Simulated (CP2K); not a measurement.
# C6H18OSi2 (hexamethyldisiloxane), step by step

Wanted: a geometry optimisation (AM1), then a structure relaxation of C6H18OSi2 (hexamethyldisiloxane). 

The results are computed with CP2K 2026.2.

**Measured values to compare with.**

CRC Handbook of Chemistry and Physics quotes, for the gas at 298.15 K: heat of formation -185.9 kcal/mol.

How close the calculation comes is told below.

## 1. The structure to begin with

The species is C6H18OSi2 (27 atoms), meant as a singlet with charge 0. As SMILES, `C[Si](C)(C)O[Si](C)(C)C`. The shape is that of a GFN2-xTB optimisation. This is one conformer, not always the lowest. The run starts from this shape.

Some bond lengths: C1–Si2 1.905 Å, Si2–C3 1.905 Å, Si2–C4 1.903 Å, Si2–O5 1.632 Å, O5–Si6 1.633 Å, Si6–C7 1.905 Å, Si6–C8 1.905 Å, Si6–C9 1.903 Å, C1–H10 1.086 Å, C1–H11 1.085 Å, C1–H12 1.086 Å, C3–H13 1.086 Å, C3–H14 1.085 Å, C3–H15 1.086 Å, C4–H16 1.085 Å, C4–H17 1.086 Å. Some angles: C1–Si2–C3 110.5°, C1–Si2–C4 111.5°, C1–Si2–O5 108.3°, C3–Si2–C4 111.3°, C3–Si2–O5 109.1°, C4–Si2–O5 105.9°, Si2–O5–Si6 157.3°, O5–Si6–C7 108.3°, O5–Si6–C8 109.1°, O5–Si6–C9 105.9°.

## 2. A geometry optimisation at AM1 (run 1)

Input file qs.inp:

```
&GLOBAL
    PROJECT qs
    RUN_TYPE GEO_OPT
    PRINT_LEVEL LOW
&END GLOBAL

&FORCE_EVAL
    METHOD Quickstep
    &DFT
        CHARGE 0
        MULTIPLICITY 1
        &QS
            METHOD AM1
            EPS_DEFAULT 1.0E-10
            &SE
                &COULOMB
                    CUTOFF [angstrom] 50
                    RC_RANGE [angstrom] 0
                &END COULOMB
                &EXCHANGE
                    CUTOFF [angstrom] 50
                    RC_RANGE [angstrom] 0
                &END EXCHANGE
            &END SE
        &END QS
        &POISSON
            PERIODIC NONE
            POISSON_SOLVER ANALYTIC
        &END POISSON
        &SCF
            SCF_GUESS ATOMIC
            EPS_SCF 1.0E-06
            MAX_SCF 100
            &DIAGONALIZATION
                ALGORITHM STANDARD
            &END DIAGONALIZATION
            &MIXING
                METHOD DIRECT_P_MIXING
                ALPHA 0.4
            &END MIXING
        &END SCF
        &PRINT
            &MOMENTS
                PERIODIC F
                REFERENCE COM
                MAX_MOMENT 1
            &END MOMENTS
            &MULLIKEN OFF
            &END MULLIKEN
            &HIRSHFELD OFF
            &END HIRSHFELD
        &END PRINT
    &END DFT
    &SUBSYS
        &CELL
            ABC [angstrom] 21 22 23.4
            PERIODIC NONE
        &END CELL
        &COORD
            UNIT bohr
            C     -2.4182447    -3.9726390     2.4521653
            Si     0.2384078    -1.5475534     2.5938948
            C     -0.6097201     1.1235367     4.8545930
            C      3.3692683    -3.0742443     3.4899273
            O      0.6415809    -0.3849939    -0.2348174
            Si     0.0502667     1.3745301    -2.6997950
            C      1.1962155     4.7153202    -2.0044325
            C     -3.4943304     1.3621335    -3.3326454
            C      1.8701864    -0.1022909    -5.4271611
            H     -1.9993869    -5.4480048     1.0889169
            H     -2.7181443    -4.8738115     4.2701574
            H     -4.1888614    -3.1006437     1.8903686
            H     -2.3676379     2.0286777     4.3043804
            H     -0.8344653     0.4495658     6.7787122
            H      0.8479579     2.5679866     4.8686715
            H      3.2765016    -3.9328413     5.3503249
            H      4.8884569    -1.6958402     3.5142670
            H      3.8889241    -4.5400670     2.1520579
            H      0.1877821     5.5291686    -0.4133587
            H      0.9250965     5.9577773    -3.6139122
            H      3.1947710     4.7289073    -1.5389174
            H     -3.9729035     2.4575888    -4.9992894
            H     -4.1842694    -0.5482851    -3.6258742
            H     -4.5320357     2.1549114    -1.7493573
            H      1.6145820     0.9650264    -7.1601345
            H      3.8812329    -0.1689037    -5.0270494
            H      1.2487688    -2.0250305    -5.7817305
        &END COORD
        &TOPOLOGY
            &CENTER_COORDINATES
            &END CENTER_COORDINATES
        &END TOPOLOGY
    &END SUBSYS
&END FORCE_EVAL

&MOTION
    &GEO_OPT
        OPTIMIZER LBFGS
        MAX_ITER 100
        MAX_FORCE 4.5E-04
        RMS_FORCE 3.0E-04
    &END GEO_OPT
    &PRINT
        &TRAJECTORY
            &EACH
                GEO_OPT 1
            &END EACH
        &END TRAJECTORY
        &FORCES ON
            &EACH
                GEO_OPT 1
            &END EACH
        &END FORCES
        &RESTART OFF
        &END RESTART
        &RESTART_HISTORY OFF
        &END RESTART_HISTORY
    &END PRINT
&END MOTION
```

Command:

```sh
$ OMP_NUM_THREADS=1 cp2k.psmp qs.inp > qs.out
```

Log:

```text
CP2K| version string:                                       CP2K version 2026.2
[...]
 GLOBAL| Method name                                                        CP2K
[...]
 GLOBAL| Run type                                                        GEO_OPT
[...]
                             - Atoms:                                         27
[...]
                             - Spherical basis functions:                     54
[...]
 Number of electrons:                                                         56
[...]
     1 P_Mix/Diag. 0.40E+00    0.0     0.85281792       -39.8235732632 -3.98E+01
[...]
  *** SCF run converged in    16 steps ***
[...]
 ENERGY| Total FORCE_EVAL ( QS ) energy [hartree]            -55.414860269543681
[...]
 OPT| Step number                                                              1
[...]
 OPT| Total energy [hartree]                                      -55.4386313842
[...]
 OPT| Step number                                                             17
[...]
 OPT| Total energy [hartree]                                      -55.4447265181
[...]
 OPT| Step number                                                             18
[...]
 OPT| Total energy [hartree]                                      -55.4447372674
[...]
 ***                    GEOMETRY OPTIMIZATION COMPLETED                      ***
[...]
     8 DIIS/Diag.  0.49E-06    0.0     0.00000083       -55.4447372674 -7.56E-12
  *** SCF run converged in     8 steps ***
  Core-core repulsion energy [eV]:                           6279.84625438684725
  Core Hamiltonian energy [eV]:                             -2365.55830972888589
  Two-electron integral energy [eV]:                       -10846.03194653216087
  Electronic energy [eV]:                                   -7788.57428299496587
  Total energy [eV]:                                        -1508.72802860811885
  Atomic reference energy [eV]:                              1501.24800821131817
  Heat of formation [kcal/mol]:                              -172.49338181062461
[...]
 SE_DIPOLE| Moment [Debye]          0.47391434      -0.28626572      -0.16979429
 SE_DIPOLE| Derivative [a.u.]       0.00000000       0.00000000       0.00000000
 ENERGY| Total FORCE_EVAL ( QS ) energy [hartree]            -55.444737267362711
[...]
```

Wall time 1.6 s (1 thread of Arm Neoverse N1, shared host); peak memory 0.14 GiB.

Step by step:

```csv
step,energy from the first frame kept (eV),largest force (eV/Å)
1,0.0000,0.3159
2,-0.0219,0.2665
3,-0.1202,0.2150
4,-0.1403,0.6576
5,-0.1441,0.6196
6,-0.1483,0.0701
7,-0.1487,0.0361
8,-0.1492,0.0440
9,-0.1500,0.0712
10,-0.1521,0.0727
11,-0.1544,0.2269
12,-0.1570,0.1218
13,-0.1593,0.1014
14,-0.1613,0.2684
15,-0.1637,0.0845
16,-0.1655,0.0418
17,-0.1659,0.0784
18,-0.1661,0.0295
19,-0.1661,0.0295
```

After the run. Some bond lengths: C1–Si2 1.821 Å, Si2–C3 1.822 Å, Si2–C4 1.818 Å, Si2–O5 1.722 Å, O5–Si6 1.723 Å, Si6–C7 1.821 Å, Si6–C8 1.822 Å, Si6–C9 1.818 Å, C1–H10 1.116 Å, C1–H11 1.115 Å, C1–H12 1.116 Å, C3–H13 1.116 Å, C3–H14 1.116 Å, C3–H15 1.116 Å, C4–H16 1.115 Å, C4–H17 1.116 Å. Some angles: C1–Si2–C3 109.9°, C1–Si2–C4 111.4°, C1–Si2–O5 108.7°, C3–Si2–C4 111.1°, C3–Si2–O5 109.6°, C4–Si2–O5 106.1°, Si2–O5–Si6 154.7°, O5–Si6–C7 108.7°, O5–Si6–C8 109.6°, O5–Si6–C9 106.1°.

## 3. A geometry optimisation at AM1 (run 2)

Input file mol.inp:

```
&GLOBAL
    PROJECT mol
    RUN_TYPE GEO_OPT
    PRINT_LEVEL LOW
&END GLOBAL
&MOTION
    &GEO_OPT
        OPTIMIZER LBFGS
        MAX_ITER 100
        MAX_FORCE 4.5E-04
        RMS_FORCE 3.0E-04
    &END GEO_OPT
    &PRINT
        &TRAJECTORY
            &EACH
                GEO_OPT 1
            &END EACH
        &END TRAJECTORY
        &FORCES ON
            &EACH
                GEO_OPT 1
            &END EACH
        &END FORCES
        &RESTART OFF
        &END RESTART
        &RESTART_HISTORY OFF
        &END RESTART_HISTORY
    &END PRINT
&END MOTION
&FORCE_EVAL
    METHOD QS
    &DFT
        &QS
            METHOD AM1
            EPS_DEFAULT 1.0E-10
            &SE
                &COULOMB
                    CUTOFF [angstrom] 50
                    RC_RANGE [angstrom] 0
                &END COULOMB
                &EXCHANGE
                    CUTOFF [angstrom] 50
                    RC_RANGE [angstrom] 0
                &END EXCHANGE
            &END SE
        &END QS
        &POISSON
            PERIODIC NONE
            POISSON_SOLVER ANALYTIC
        &END POISSON
        &SCF
            SCF_GUESS ATOMIC
            EPS_SCF 1.0E-06
            MAX_SCF 100
            &DIAGONALIZATION
                ALGORITHM STANDARD
            &END DIAGONALIZATION
            &MIXING
                METHOD DIRECT_P_MIXING
                ALPHA 0.4
            &END MIXING
        &END SCF
        &PRINT
            &MOMENTS
                PERIODIC F
                REFERENCE COM
                MAX_MOMENT 1
            &END MOMENTS
            &MULLIKEN OFF
            &END MULLIKEN
            &HIRSHFELD OFF
            &END HIRSHFELD
        &END PRINT
    &END DFT
    &SUBSYS
        &CELL
            ABC 21.9 22 22.3
            PERIODIC NONE
        &END CELL
        &COORD
            UNIT bohr
            C      4.7231380     3.3255797     3.2656168
            Si     3.0640870     5.3131937     0.7644434
            C      0.3265522     7.1449694     2.2188484
            C      5.3652273     7.5120979    -0.9105248
            O      1.9680647     3.4186128    -1.4092651
            Si     0.0502667     1.3745301    -2.6997950
            C     -2.8656695     3.1374272    -3.8604497
            C     -0.8626014    -1.0965854    -0.2451901
            C      1.8701864    -0.1022909    -5.4271611
            H      6.2194250     2.1928363     2.4357927
            H      5.5659067     4.4947835     4.7250164
            H      3.4119742     2.0384570     4.1795299
            H     -1.0130765     5.8798980     3.1228858
            H      0.9718805     8.4806373     3.6353682
            H     -0.6954532     8.2026813     0.7876927
            H      6.2210464     8.8371965     0.4004122
            H      4.4230703     8.6009278    -2.3717971
            H      6.8787921     6.4572093    -1.8076931
            H     -3.8676401     4.0202468    -2.3024102
            H     -4.1788667     1.8818535    -4.8126487
            H     -2.3544230     4.6206960    -5.1831937
            H     -2.0884233    -2.5379079    -1.0368379
            H      0.7987986    -2.0383965     0.5061008
            H     -1.8519184    -0.2398006     1.3357283
            H      1.6145820     0.9650264    -7.1601345
            H      3.8812329    -0.1689037    -5.0270494
            H      1.2487688    -2.0250305    -5.7817305
        &END COORD
        &TOPOLOGY
            &CENTER_COORDINATES
            &END CENTER_COORDINATES
        &END TOPOLOGY
    &END SUBSYS
&END FORCE_EVAL
```

Command:

```sh
$ OMP_NUM_THREADS=1 cp2k.psmp -i mol.inp -o mol.out
```

Log:

```text
CP2K| version string:                                       CP2K version 2026.2
[...]
 GLOBAL| Method name                                                        CP2K
[...]
 GLOBAL| Run type                                                        GEO_OPT
[...]
                             - Atoms:                                         27
[...]
                             - Spherical basis functions:                     54
[...]
 Number of electrons:                                                         56
[...]
     1 P_Mix/Diag. 0.40E+00    0.0     0.84925582       -39.8236294880 -3.98E+01
[...]
  *** SCF run converged in    15 steps ***
[...]
 ENERGY| Total FORCE_EVAL ( QS ) energy [hartree]            -55.414894405060636
[...]
 OPT| Step number                                                              1
[...]
 OPT| Total energy [hartree]                                      -55.4386701168
[...]
 OPT| Step number                                                             18
[...]
 OPT| Total energy [hartree]                                      -55.4448060430
[...]
 OPT| Step number                                                             19
[...]
 OPT| Total energy [hartree]                                      -55.4448114767
[...]
 ***                    GEOMETRY OPTIMIZATION COMPLETED                      ***
[...]
     9 DIIS/Diag.  0.31E-07    0.0     0.00000014       -55.4448114767 -7.82E-12
  *** SCF run converged in     9 steps ***
  Core-core repulsion energy [eV]:                           6281.02747450589777
  Core Hamiltonian energy [eV]:                             -2365.66251621338506
  Two-electron integral energy [eV]:                       -10848.19001247831329
  Electronic energy [eV]:                                   -7789.75752245254171
  Total energy [eV]:                                        -1508.73004794664439
  Atomic reference energy [eV]:                              1501.24800821131817
  Heat of formation [kcal/mol]:                              -172.53994886697151
[...]
 SE_DIPOLE| Moment [Debye]          0.39799237       0.05955357      -0.41731812
 SE_DIPOLE| Derivative [a.u.]       0.00000000       0.00000000       0.00000000
 ENERGY| Total FORCE_EVAL ( QS ) energy [hartree]            -55.444811476691285
[...]
```

It took 1.7 s on 1 thread of Arm Neoverse N1, shared host; peak memory 0.14 GiB.

Steps, from the record of the run:

```csv
step,energy from the first frame kept (eV),largest force (eV/Å)
1,0.0000,0.3614
2,-0.0222,0.3684
3,-0.1218,0.2057
4,-0.1413,0.6935
5,-0.1452,0.6265
6,-0.1496,0.0654
7,-0.1500,0.0367
8,-0.1506,0.0458
9,-0.1514,0.0728
10,-0.1535,0.1027
11,-0.1556,0.2338
12,-0.1582,0.1172
13,-0.1602,0.1024
14,-0.1623,0.2066
15,-0.1644,0.1228
16,-0.1660,0.0584
17,-0.1668,0.0304
18,-0.1670,0.0559
19,-0.1671,0.0228
20,-0.1671,0.0228
```

After the run. Some bond lengths: C1–Si2 1.820 Å, Si2–C3 1.822 Å, Si2–C4 1.818 Å, Si2–O5 1.722 Å, O5–Si6 1.723 Å, Si6–C7 1.820 Å, Si6–C8 1.822 Å, Si6–C9 1.819 Å, C1–H10 1.116 Å, C1–H11 1.115 Å, C1–H12 1.116 Å, C3–H13 1.115 Å, C3–H14 1.116 Å, C3–H15 1.115 Å, C4–H16 1.115 Å, C4–H17 1.116 Å. Some angles: C1–Si2–C3 109.9°, C1–Si2–C4 111.4°, C1–Si2–O5 108.5°, C3–Si2–C4 111.0°, C3–Si2–O5 109.8°, C4–Si2–O5 106.3°, Si2–O5–Si6 154.6°, O5–Si6–C7 108.9°, O5–Si6–C8 109.4°, O5–Si6–C9 105.9°.

## 4. What came out

```
                           quantity            value
run 1, AM1: total energy at the end     -55.44474 Eh
          run 1, AM1: dipole moment           0.58 D
      run 1, AM1: heat of formation  -172.5 kcal/mol
run 2, AM1: total energy at the end     -55.44481 Eh
```

**Reading.** The optimisation (run 1, AM1) took 18 steps. The optimisation (run 2, AM1) took 19 steps. The measured heat of formation at 298 K is -185.9 kcal/mol (CRC Handbook of Chemistry and Physics); the method is off by +13.3 kcal/mol.
